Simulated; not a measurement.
# CH₄F₂O₂Si: a spread of methods and bases

How do the results and run time of CH₄F₂O₂Si respond when the settings are drawn wide?

Program: an electronic-structure code, Gaussian basis. Level of theory: the settings change from run to run. These are calculated values, not measurements.

### Step 1. The relaxed structure

The geometry comes from an earlier relaxation with PBE0-D4 in a triple-zeta def2 set; it is a stationary point, not always the lowest conformer.

SMILES `CO[Si](O)(F)F`, 10 atoms, charge 0, spin multiplicity 1.

Atoms are counted from 1 here; the program's logs count them from 0.

Bond lengths: C1–O2 1.416 Å, C1–H7 1.090 Å, C1–H8 1.094 Å, C1–H9 1.093 Å, O2–Si3 1.609 Å, Si3–O4 1.610 Å, Si3–F5 1.583 Å, Si3–F6 1.576 Å, O4–H10 0.958 Å. Angles: O2–C1–H7 107.9°, O2–C1–H8 111.2°, O2–C1–H9 110.8°, H7–C1–H8 108.9°, H7–C1–H9 108.8°, H8–C1–H9 109.1°, C1–O2–Si3 126.0°, O2–Si3–O4 110.4°, O2–Si3–F5 109.4°, O2–Si3–F6 112.3°, O4–Si3–F5 112.0°, O4–Si3–F6 107.3°, F5–Si3–F6 105.4°, Si3–O4–H10 118.5°.

As a file:

```xyz
10
CH4F2O2Si
C    -0.4981   -1.2076    0.9722
O     0.4596   -0.3889    0.3268
Si    0.1434    0.9118   -0.5660
O     1.4897    1.4563   -1.2601
F    -0.9721    0.5583   -1.6322
F    -0.4541    2.0931    0.2895
H     0.0177   -2.0887    1.3542
H    -1.2788   -1.5277    0.2766
H    -0.9594   -0.6776    1.8098
H     2.1353    0.8197   -1.5678
```

### Step 2. PBE/def2-mTZVPP

Options: atoms shaken by 0.08 Å, D4 dispersion, the search for lower states set to off.

in.yaml

```yaml
crystal:
  periodic: [false, false, false]
  atoms:
    - {symbol: C, position_ang: [-0.362651, -1.140032, 0.956600]}
    - {symbol: O, position_ang: [0.371486, -0.354684, 0.176215]}
    - {symbol: Si, position_ang: [0.206842, 0.988514, -0.564674]}
    - {symbol: O, position_ang: [1.436818, 1.512943, -1.190815]}
    - {symbol: F, position_ang: [-0.861081, 0.636504, -1.692783]}
    - {symbol: F, position_ang: [-0.486710, 2.129707, 0.193599]}
    - {symbol: H, position_ang: [0.062223, -2.144958, 1.386743]}
    - {symbol: H, position_ang: [-1.122714, -1.467365, 0.294898]}
    - {symbol: H, position_ang: [-0.841675, -0.770223, 1.853336]}
    - {symbol: H, position_ang: [1.958428, 0.891828, -1.420912]}
basis:
  gaussian: {orbitals: def2-mTZVPP}
hamiltonian: {xc: {name: PBE}, dispersion: d4}
scf: {lower_state_search: off}
output: {forces: true}
```

On the command line:

```console
> dft run in.yaml --threads 4 --pin off --events-out ev --progress --plain --max-ram 10444MiB
```

The program printed, cut to the lines that bear on the results:

```text
Functional definition: PBE
  name "PBE"
  cite "Perdew, Burke & Ernzerhof, Phys. Rev. Lett. 77, 3865 (1996) doi:10.1103/PhysRevLett.77.3865"
  parent pbe
[...]
1266 factors; their error is unknown
[...]
mean field -18501.09670891 eV, -679.9027635587 hartree, gradient 3.9e-6 eV, S^2 0.000000; 0 other end points of the search recorded, 0 dependent functions left out
[...]
reference -18501.09674453 eV, -679.9027648678 hartree; 29, 29 occupied and 133, 133 virtual orbitals, 1266 factors
Total energy: -18501.29429538 eV, -679.9100247276 hartree
Atom 0 at    -0.362651    -1.140032     0.956600 Å, force    -1.607092    -4.101819     1.919712 eV/Å
Atom 1 at     0.371486    -0.354684     0.176215 Å, force     3.774666    -0.521289     1.271403 eV/Å
Atom 2 at     0.206842     0.988514    -0.564674 Å, force    -6.753003    -1.381942     0.480009 eV/Å
Atom 3 at     1.436818     1.512943    -1.190815 Å, force     0.770455     9.108018    -0.298773 eV/Å
Atom 4 at    -0.861081     0.636504    -1.692783 Å, force    -0.800624    -0.171856    -0.985047 eV/Å
Atom 5 at    -0.486710     2.129707     0.193599 Å, force    -1.025735     1.971764     1.837968 eV/Å
Atom 6 at     0.062223    -2.144958     1.386743 Å, force     0.471813     1.595095    -1.089862 eV/Å
Atom 7 at    -1.122714    -1.467365     0.294898 Å, force    -1.737973    -0.943407    -0.375464 eV/Å
Atom 8 at    -0.841675    -0.770223     1.853336 Å, force    -0.081801     1.228248     0.396083 eV/Å
Atom 9 at     1.958428     0.891828    -1.420912 Å, force     6.989294    -6.782811    -3.156029 eV/Å
Dipole moment:     0.309144    -0.419313     0.210931 e Å
Checks for a lower state left out: stability, starts, cluster_reference, orbital_swaps, neighbouring_geometries, increment
```

It took 0.95 s on 4 threads of Arm Neoverse V2, shared host.

Largest force 10.238 eV/Å, dipole 2.70 D.

### Step 3. rPW86-PBE/def2-TZVP

This run has charge -1, multiplicity 2.

in.yaml

```yaml
crystal:
  periodic: [false, false, false]
  atoms:
    - {symbol: C, position_ang: [-0.498103, -1.207631, 0.972187]}
    - {symbol: O, position_ang: [0.459603, -0.388882, 0.326803]}
    - {symbol: Si, position_ang: [0.143359, 0.911842, -0.565988]}
    - {symbol: O, position_ang: [1.489688, 1.456325, -1.260073]}
    - {symbol: F, position_ang: [-0.972106, 0.558318, -1.632242]}
    - {symbol: F, position_ang: [-0.454132, 2.093083, 0.289545]}
    - {symbol: H, position_ang: [0.017663, -2.088693, 1.354240]}
    - {symbol: H, position_ang: [-1.278813, -1.527732, 0.276567]}
    - {symbol: H, position_ang: [-0.959402, -0.677613, 1.809788]}
    - {symbol: H, position_ang: [2.135341, 0.819685, -1.567825]}
basis:
  gaussian: {orbitals: def2-TZVP}
total_charge: -1
magnetization: {spin_polarized: true, initial_magnetization: 1}
hamiltonian: {xc: {name: rPW86-PBE}}
output: {forces: true}
```

The command is unchanged.

The program printed, cut to the lines that bear on the results:

```text
Functional definition: rPW86-PBE
  name "rPW86-PBE"
  cite "Murray, Lee & Langreth, J. Chem. Theory Comput. 5, 2754 (2009) doi:10.1021/ct900365q"
  cite "Perdew, Burke & Ernzerhof, Phys. Rev. Lett. 77, 3865 (1996) doi:10.1103/PhysRevLett.77.3865"
  parent pbe
[...]
1222 factors; their error is unknown
[...]
mean field -18543.62220569 eV, -681.4655467407 hartree, gradient 4.2e-5 eV, S^2 0.750561; 3 other end points of the search recorded, 0 dependent functions left out
[...]
reference -18543.62233044 eV, -681.4655513252 hartree; 30, 29 occupied and 186, 187 virtual orbitals, 1222 factors
Total energy: -18543.62233044 eV, -681.4655513252 hartree
Atom 0 at    -0.498103    -1.207631     0.972187 Å, force    -0.201685    -0.258562     0.192362 eV/Å
Atom 1 at     0.459603    -0.388882     0.326803 Å, force     0.687864    -0.831873     0.667142 eV/Å
Atom 2 at     0.143359     0.911842    -0.565988 Å, force     1.113856    -0.150953    -0.520342 eV/Å
Atom 3 at     1.489688     1.456325    -1.260073 Å, force    -0.759600     2.189974     0.431868 eV/Å
Atom 4 at    -0.972106     0.558318    -1.632242 Å, force    -1.470631    -0.374741    -1.204821 eV/Å
Atom 5 at    -0.454132     2.093083     0.289545 Å, force    -0.910775     1.501706     1.157940 eV/Å
Atom 6 at     0.017663    -2.088693     1.354240 Å, force     0.287976    -0.375289     0.131757 eV/Å
Atom 7 at    -1.278813    -1.527732     0.276567 Å, force    -0.329009    -0.103463    -0.227656 eV/Å
Atom 8 at    -0.959402    -0.677613     1.809788 Å, force    -0.250975     0.211234     0.295240 eV/Å
Atom 9 at     2.135341     0.819685    -1.567825 Å, force     1.832981    -1.808034    -0.923491 eV/Å
Dipole moment:    -0.529823    -0.117805     0.292968 e Å
```

It took 9 s on 4 threads of Arm Neoverse V2, shared host; peak memory 0.51 GiB.

Largest force 2.735 eV/Å, ⟨S²⟩ 0.751.

### Step 4. PBEsol/def2-mTZVP

This run has charge +1, multiplicity 2, atoms shaken by 0.03 Å, D3(BJ) with three-body dispersion, relativity set to none.

in.yaml

```yaml
crystal:
  periodic: [false, false, false]
  atoms:
    - {symbol: C, position_ang: [-0.512428, -1.213026, 1.013183]}
    - {symbol: O, position_ang: [0.430662, -0.392190, 0.348847]}
    - {symbol: Si, position_ang: [0.146104, 0.914375, -0.567693]}
    - {symbol: O, position_ang: [1.477859, 1.441670, -1.257157]}
    - {symbol: F, position_ang: [-0.995813, 0.582865, -1.644145]}
    - {symbol: F, position_ang: [-0.465563, 2.072507, 0.343661]}
    - {symbol: H, position_ang: [0.076691, -2.116418, 1.344041]}
    - {symbol: H, position_ang: [-1.241580, -1.522751, 0.266603]}
    - {symbol: H, position_ang: [-0.925206, -0.645336, 1.799891]}
    - {symbol: H, position_ang: [2.065224, 0.823090, -1.563473]}
basis:
  gaussian: {orbitals: def2-mTZVP}
total_charge: 1
magnetization: {spin_polarized: true, initial_magnetization: 1}
hamiltonian: {xc: {name: PBEsol}, dispersion: d3bjatm, pseudopotentials: {relativity: none}}
output: {forces: true}
```

Same command.

The program printed, cut to the lines that bear on the results:

```text
Functional definition: PBEsol
  name "PBEsol"
  cite "Perdew et al., Phys. Rev. Lett. 100, 136406 (2008) doi:10.1103/PhysRevLett.100.136406"
  cite "Perdew, Burke & Ernzerhof, Phys. Rev. Lett. 77, 3865 (1996) doi:10.1103/PhysRevLett.77.3865"
  parent pbesol
[...]
1164 factors; their error is unknown
[...]
mean field -18443.21003583 eV, -677.7754675601 hartree, gradient 2.0e-5 eV, S^2 0.751950; 8 other end points of the search recorded, 0 dependent functions left out
[...]
reference -18443.21007241 eV, -677.7754689042 hartree; 29, 28 occupied and 110, 111 virtual orbitals, 1164 factors
Total energy: -18443.27790776 eV, -677.7779618076 hartree
Atom 0 at    -0.512428    -1.213026     1.013183 Å, force     3.419843    -1.756090    -0.901060 eV/Å
Atom 1 at     0.430662    -0.392190     0.348847 Å, force     0.005644    -1.908810     0.751835 eV/Å
Atom 2 at     0.146104     0.914375    -0.567693 Å, force    -2.928187     2.948609    -0.851098 eV/Å
Atom 3 at     1.477859     1.441670    -1.257157 Å, force    -1.908277     2.863510     1.060176 eV/Å
Atom 4 at    -0.995813     0.582865    -1.644145 Å, force     0.690401    -0.303556     0.506836 eV/Å
Atom 5 at    -0.465563     2.072507     0.343661 Å, force     0.425589    -0.648706    -0.092389 eV/Å
Atom 6 at     0.076691    -2.116418     1.344041 Å, force    -0.680862     0.686770     0.100157 eV/Å
Atom 7 at    -1.241580    -1.522751     0.266603 Å, force    -1.134982    -0.014557    -0.399550 eV/Å
Atom 8 at    -0.925206    -0.645336     1.799891 Å, force    -1.391714     0.971024     1.527608 eV/Å
Atom 9 at     2.065224     0.823090    -1.563473 Å, force     3.502545    -2.838193    -1.702514 eV/Å
Dipole moment:     0.276913    -1.081040     0.404543 e Å
```

Run time: 6.5 s. Hardware: 4 threads of Arm Neoverse V2, shared host; peak memory 0.36 GiB.

Largest force 4.819 eV/Å, ⟨S²⟩ 0.752.

### Step 5. RPA/def2-TZVP

Set apart from the defaults: atoms shaken by 0.08 Å, correlated electrons set to all.

in.yaml

```yaml
crystal:
  periodic: [false, false, false]
  atoms:
    - {symbol: C, position_ang: [-0.598534, -1.156369, 1.030973]}
    - {symbol: O, position_ang: [0.520534, -0.371088, 0.302102]}
    - {symbol: Si, position_ang: [0.164804, 0.870506, -0.414082]}
    - {symbol: O, position_ang: [1.480846, 1.559089, -1.176851]}
    - {symbol: F, position_ang: [-1.069135, 0.628593, -1.597968]}
    - {symbol: F, position_ang: [-0.345525, 2.109769, 0.447939]}
    - {symbol: H, position_ang: [0.067779, -2.036458, 1.401939]}
    - {symbol: H, position_ang: [-1.224583, -1.513493, 0.306242]}
    - {symbol: H, position_ang: [-0.853772, -0.796460, 1.831567]}
    - {symbol: H, position_ang: [2.030123, 0.890298, -1.542730]}
basis:
  gaussian: {orbitals: def2-TZVP}
hamiltonian: {xc: {name: HF}}
correlation: {method: rpa, electrons: all}
```

Launched as before.

The program printed:

```text
Functional definition: HF
  name "HF"
  cite "Fock, Z. Phys. 61, 126 (1930) doi:10.1007/BF01340294"
  parent pbe
  exchange = exact_x
  correlation = 0
1438 factors; integrals over basis functions are off by at most 1.1e-3 eV
mean field evaluation 1: about -18446.7824 eV, gradient 5.4e1 eV
mean field evaluation 2: about -18447.0256 eV, gradient 5.4e1 eV
mean field evaluation 4: about -18451.7152 eV, gradient 3.4e0 eV
mean field evaluation 8: about -18451.7699 eV, gradient 2.4e-1 eV
mean field -18451.77007903 eV, -678.0900433453 hartree, gradient 2.8e-6 eV, S^2 0.000000; 0 other end points of the search recorded, 0 dependent functions left out
reference -18451.77007903 eV, -678.0900433453 hartree; 29, 29 occupied and 187, 187 virtual orbitals, 1438 factors
Total energy: -18498.53888096 eV, -679.8087651154 hartree
```

Run time: 3.1 s. Hardware: 4 threads of Arm Neoverse V2, shared host; peak memory 0.51 GiB.

[end of part 1 of 2]
